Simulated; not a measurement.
# BH₅OSn: one molecule under many settings, part 2 of 2

Gaussian basis; the settings change from run to run. The steps go on from the part before.

## 7. B97/def2-SVP

The input, in.yaml:

```yaml
crystal:
  periodic: [false, false, false]
  atoms:
    - {symbol: B, position_ang: [-1.077036, 0.577585, -1.002879]}
    - {symbol: Sn, position_ang: [0.663505, 0.225255, 0.372748]}
    - {symbol: O, position_ang: [0.899726, -1.707600, 0.727720]}
    - {symbol: H, position_ang: [-1.843456, -0.301560, -1.257982]}
    - {symbol: H, position_ang: [-1.263324, 1.654826, -1.483424]}
    - {symbol: H, position_ang: [0.444793, 0.994702, 1.892582]}
    - {symbol: H, position_ang: [2.190273, 0.647479, -0.257638]}
    - {symbol: H, position_ang: [0.077819, -2.147888, 0.952975]}
basis:
  gaussian: {orbitals: def2-SVP}
hamiltonian: {xc: {name: B97}}
output: {forces: true}
```

The run is started by

```bash
dft run in.yaml --threads 2 --pin off --events-out ev --progress --plain --max-ram 4352MiB
```

The log of the run, cut to the lines that bear on the results:

```text
Functional definition: B97
  name "B97"
  cite "Becke, J. Chem. Phys. 107, 8554 (1997) doi:10.1063/1.475007"
[...]
      + integral(e_c_pw_opposite_spin*poly(b97_u_opposite, cos0, cos1, cos2))
875 factors; integrals over basis functions are off by at most 7.5e-4 eV
[...]
mean field -8632.26142240 eV, -317.2297561164 hartree, gradient 4.6e-5 eV, S^2 0.000000; 0 other end points of the search recorded, 0 dependent functions left out
[...]
reference -8632.26144790 eV, -317.2297570533 hartree; 20, 20 occupied and 59, 59 virtual orbitals, 875 factors
Total energy: -8632.26144790 eV, -317.2297570533 hartree
Atom 0 at    -1.077036     0.577585    -1.002879 Å, force     0.089437     0.027343     0.048115 eV/Å
Atom 1 at     0.663505     0.225255     0.372748 Å, force    -0.054489     0.462587    -0.038195 eV/Å
Atom 2 at     0.899726    -1.707600     0.727720 Å, force     0.385931    -0.563519     0.046635 eV/Å
Atom 3 at    -1.843456    -0.301560    -1.257982 Å, force    -0.210319    -0.228696    -0.072582 eV/Å
Atom 4 at    -1.263324     1.654826    -1.483424 Å, force    -0.060962     0.278944    -0.136262 eV/Å
Atom 5 at     0.444793     0.994702     1.892582 Å, force    -0.027451     0.124998     0.157263 eV/Å
Atom 6 at     2.190273     0.647479    -0.257638 Å, force     0.149082     0.050819    -0.077294 eV/Å
Atom 7 at     0.077819    -2.147888     0.952975 Å, force    -0.271228    -0.152476     0.072320 eV/Å
Dipole moment:    -0.412474     0.228086    -0.105398 e Å
```

It took 2.9 s on 2 threads of Arm Neoverse V2, shared host.

Largest force 0.685 eV/Å, dipole 2.32 D.

## 8. r2SCAN0/x2c-TZVPPall

This run has a point charge of 2.00 e beside it, relativity set to scalar.

in.yaml, as its differences from that of step 7:

```diff
@@ -12,4 +12,3 @@
 basis:
-  gaussian: {orbitals: def2-SVP}
-hamiltonian: {xc: {name: B97}}
-output: {forces: true}
+  gaussian: {orbitals: x2c-TZVPPall, point_charges: [{charge: 2.00, position_ang: [7.143, -0.739, 0.791]}]}
+hamiltonian: {xc: {name: r2SCAN0}, pseudopotentials: {relativity: scalar}}
```

The command is unchanged.

The log of the run, cut to the lines that bear on the results:

```text
Functional definition: r2SCAN0
  name "r2SCAN0"
  cite "Bursch, Neugebauer, Ehlert & Grimme, J. Chem. Phys. 156, 134105 (2022) doi:10.1063/5.0086040"
  cite "Furness, Kaplan, Ning, Perdew & Sun, J. Phys. Chem. Lett. 11, 8208 (2020) doi:10.1021/acs.jpclett.0c02405"
  cite "Furness, Kaplan, Ning, Perdew & Sun, J. Phys. Chem. Lett. 11, 9248 (2020) doi:10.1021/acs.jpclett.0c03077"
  parent r2scan
[...]
1284 factors; their error is unknown
[...]
mean field -170880.00486192 eV, -6279.7243520482 hartree, gradient 5.0e-5 eV, S^2 0.000000; 0 other end points of the search recorded, 0 dependent functions left out
reference -170880.00487238 eV, -6279.7243524325 hartree; 34, 34 occupied and 158, 158 virtual orbitals, 1284 factors
Total energy: -170880.00487238 eV, -6279.7243524325 hartree
Relativity: scalar
```

It took 5.5 s on 2 threads of Arm Neoverse V2, shared host; peak memory 0.39 GiB.

## 9. wB97M-V/def2-mTZVP

This run has charge -1, multiplicity 2, the search for lower states set to off.

in.yaml, as its differences from that of step 8:

```diff
@@ -12,3 +12,7 @@
 basis:
-  gaussian: {orbitals: x2c-TZVPPall, point_charges: [{charge: 2.00, position_ang: [7.143, -0.739, 0.791]}]}
-hamiltonian: {xc: {name: r2SCAN0}, pseudopotentials: {relativity: scalar}}
+  gaussian: {orbitals: def2-mTZVP}
+total_charge: -1
+magnetization: {spin_polarized: true, initial_magnetization: 1}
+hamiltonian: {xc: {name: wB97M-V}}
+scf: {lower_state_search: off}
+output: {forces: true}
```

The command is unchanged.

The log of the run:

```text
Functional definition: wB97M-V
  name "wB97M-V"
  cite "Mardirossian & Head-Gordon, J. Chem. Phys. 144, 214110 (2016) doi:10.1063/1.4952647"
  cite "Becke, J. Chem. Phys. 107, 8554 (1997) doi:10.1063/1.475007"
  cite "Vydrov & Van Voorhis, J. Chem. Phys. 133, 244103 (2010) doi:10.1063/1.3521275"
  # Of w^i u^j: cxij and so on, Table III.
  parameter omega = 0.3/bohr
  parameter cx = 0.15
  parameter cx01 = 1.007
  parameter cx10 = 0.259
  parameter css00 = 0.443
  parameter css04 = -1.437
  parameter css10 = -4.535
  parameter css20 = -3.390
  parameter css43 = 4.278
  parameter cos00 = 1.000
  parameter cos10 = 1.358
  parameter cos20 = 2.924
  parameter cos21 = -8.812
  parameter cos60 = -1.390
  parameter cos61 = 9.142
  parameter b = 6.0
  parameter c = 0.01
  gx(w, u) = 1 - cx + cx01*u + cx10*w
  gss(w, u) = css00 + css04*u^4 + css10*w + css20*w^2 + css43*w^4*u^3
  gos(w, u) = cos00 + cos10*w + (cos20 + cos21*u)*w^2 + (cos60 + cos61*u)*w^6
  exchange = spin_sum(e_x_unif_sr(omega)*gx(b97_w, b97_u_x)) + cx*exact_x_sr(omega) + exact_x_lr(omega)
  correlation = spin_sum(e_c_pw_mod_same_spin*gss(b97_w, b97_u_same))
      + integral(e_c_pw_mod_opposite_spin*gos(b97_w_opposite, b97_u_opposite)) + vv10(b, c)
these checks for a lower state are left out or cut short: stability, starts, cluster_reference, orbital_swaps, neighbouring_geometries, increment
998 factors; integrals over basis functions are off by at most 1.0e-3 eV
290 factors; integrals over basis functions are off by at most 1.1e-5 eV
mean field evaluation 1: about -8631.8698 eV, gradient 1.9e1 eV
mean field evaluation 2: about -8633.0077 eV, gradient 1.5e1 eV
mean field evaluation 4: about -8633.8832 eV, gradient 1.3e0 eV
mean field evaluation 8: about -8633.9086 eV, gradient 3.1e-2 eV
mean field evaluation 16: about -8633.9087 eV, gradient 2.4e-4 eV
mean field -8633.90867104 eV, -317.2902913873 hartree, gradient 8.9e-7 eV, S^2 0.752751; 0 other end points of the search recorded, 0 dependent functions left out
the calculation of the forces begins
reference -8633.90873229 eV, -317.2902936381 hartree; 21, 20 occupied and 73, 74 virtual orbitals, 998 factors
Total energy: -8633.90873229 eV, -317.2902936381 hartree
Atom 0 at    -1.077036     0.577585    -1.002879 Å, force     0.321473    -0.098703     0.241646 eV/Å
Atom 1 at     0.663505     0.225255     0.372748 Å, force    -1.787827     0.907757    -1.469022 eV/Å
Atom 2 at     0.899726    -1.707600     0.727720 Å, force     0.629311    -0.973999     0.466042 eV/Å
Atom 3 at    -1.843456    -0.301560    -1.257982 Å, force    -0.031530    -0.219168     0.040878 eV/Å
Atom 4 at    -1.263324     1.654826    -1.483424 Å, force     0.076967     0.211407    -0.001246 eV/Å
Atom 5 at     0.444793     0.994702     1.892582 Å, force     0.413046     0.076701     0.588657 eV/Å
Atom 6 at     2.190273     0.647479    -0.257638 Å, force     0.607045     0.061104     0.198577 eV/Å
Atom 7 at     0.077819    -2.147888     0.952975 Å, force    -0.228484     0.034900    -0.065533 eV/Å
Dipole moment:     0.633238    -0.172132     0.710644 e Å
Checks for a lower state left out: stability, starts, cluster_reference, orbital_swaps, neighbouring_geometries, increment
```

Wall time 9 s (2 threads of Arm Neoverse V2, shared host).

Largest force 2.486 eV/Å, ⟨S²⟩ 0.753.

## 10. wB97/def2-mTZVPP

This run has multiplicity 3, atoms shaken by 0.08 Å.

The input, in.yaml:

```yaml
crystal:
  periodic: [false, false, false]
  atoms:
    - {symbol: B, position_ang: [-1.122240, 0.746709, -0.995209]}
    - {symbol: Sn, position_ang: [0.586014, 0.222558, 0.438148]}
    - {symbol: O, position_ang: [0.919157, -1.761652, 0.851310]}
    - {symbol: H, position_ang: [-1.975965, -0.403433, -1.274260]}
    - {symbol: H, position_ang: [-1.203265, 1.733137, -1.546874]}
    - {symbol: H, position_ang: [0.518207, 0.954086, 1.907218]}
    - {symbol: H, position_ang: [2.076125, 0.488989, -0.302732]}
    - {symbol: H, position_ang: [0.147584, -2.124267, 0.762435]}
basis:
  gaussian: {orbitals: def2-mTZVPP}
magnetization: {spin_polarized: true, initial_magnetization: 2}
hamiltonian: {xc: {name: wB97}}
output: {forces: true}
```

The command is unchanged.

The log of the run, cut to the lines that bear on the results:

```text
Functional definition: wB97
  name "wB97"
  cite "Chai & Head-Gordon, J. Chem. Phys. 128, 084106 (2008) doi:10.1063/1.2834918"
  cite "Becke, J. Chem. Phys. 107, 8554 (1997) doi:10.1063/1.475007"
[...]
  # The coefficients of nought are those of the uniform gas.
[...]
      + integral(e_c_pw_opposite_spin*poly(b97_u_opposite, 1, cos1, cos2, cos3, cos4))
992 factors; their error is unknown
374 factors; integrals over basis functions are off by at most 2.3e-5 eV
[...]
mean field -8632.34964724 eV, -317.2329983191 hartree, gradient 1.5e-5 eV, S^2 2.008175; 0 other end points of the search recorded, 0 dependent functions left out
[...]
reference -8632.34963572 eV, -317.2329978960 hartree; 21, 19 occupied and 83, 85 virtual orbitals, 992 factors
Total energy: -8632.34963572 eV, -317.2329978960 hartree
Atom 0 at    -1.122240     0.746709    -0.995209 Å, force    -2.783728    -3.647648    -0.577483 eV/Å
Atom 1 at     0.586014     0.222558     0.438148 Å, force     1.229765    -1.859445    -0.313509 eV/Å
Atom 2 at     0.919157    -1.761652     0.851310 Å, force     6.235735     5.009993     0.285184 eV/Å
Atom 3 at    -1.975965    -0.403433    -1.274260 Å, force     2.348232     2.073125     1.189425 eV/Å
Atom 4 at    -1.203265     1.733137    -1.546874 Å, force     0.495199     1.672623    -0.441294 eV/Å
Atom 5 at     0.518207     0.954086     1.907218 Å, force    -0.476083     0.540241     0.825152 eV/Å
Atom 6 at     2.076125     0.488989    -0.302732 Å, force     0.098442     0.351256    -0.373281 eV/Å
Atom 7 at     0.147584    -2.124267     0.762435 Å, force    -7.147562    -4.140147    -0.594194 eV/Å
Dipole moment:    -0.025855     0.226317     0.161950 e Å
```

Run time: 7.5 s. Hardware: 2 threads of Arm Neoverse V2, shared host.

Largest force 8.281 eV/Å, dipole 1.34 D, ⟨S²⟩ 2.008.

## 11. The runs in one table

| level | charge | multiplicity | geometry | functions | energy (eV) | time |
| --- | --- | --- | --- | --- | --- | --- |
| SVWN5/def2-SVP | 1 | 2 | relaxed | 79 | -8590.129 | 1 s |
| B2GP-PLYP/def2-TZVPP | 0 | 1 | relaxed | 182 | -8626.405 | 36 s |
| wB97/def2-SVP | 0 | 1 | scaled | 79 | -8626.877 | 11 s |
| r2SCAN0/def2-SVP | 0 | 1 | relaxed | 79 | -8631.880 | 2.3 s |
| r2SCAN0/STO-3G | -1 | 2 | relaxed | 42 | -165094.560 | 2.4 s |
| B97/def2-SVP | 0 | 1 | relaxed | 79 | -8632.261 | 2.9 s |
| r2SCAN0/x2c-TZVPPall | 0 | 1 | relaxed, point charge | 192 | -170880.005 | 5.5 s |
| wB97M-V/def2-mTZVP | -1 | 2 | relaxed | 94 | -8633.909 | 9 s |
| wB97/def2-mTZVPP | 0 | 3 | shaken | 104 | -8632.350 | 7.5 s |

## 12. What came out

This closing draws on all 2 parts.

```
                                         quantity                       value
                                             runs                           9
                                         quickest         SVWN5/def2-SVP, 1 s
                                          slowest  B2GP-PLYP/def2-TZVPP, 36 s
spread of total energies, same state and geometry                      5.9 eV
                  dipole, same state and geometry              2.32 to 2.47 D
```

What this shows: B2GP-PLYP/def2-TZVPP took 36 times as long as SVWN5/def2-SVP. The jobs differ in tasks and options as well as level. The totals spread over 6 eV; they can't be compared across methods or bases. At that geometry and state the dipole changes by 6 % between the lowest and highest value.
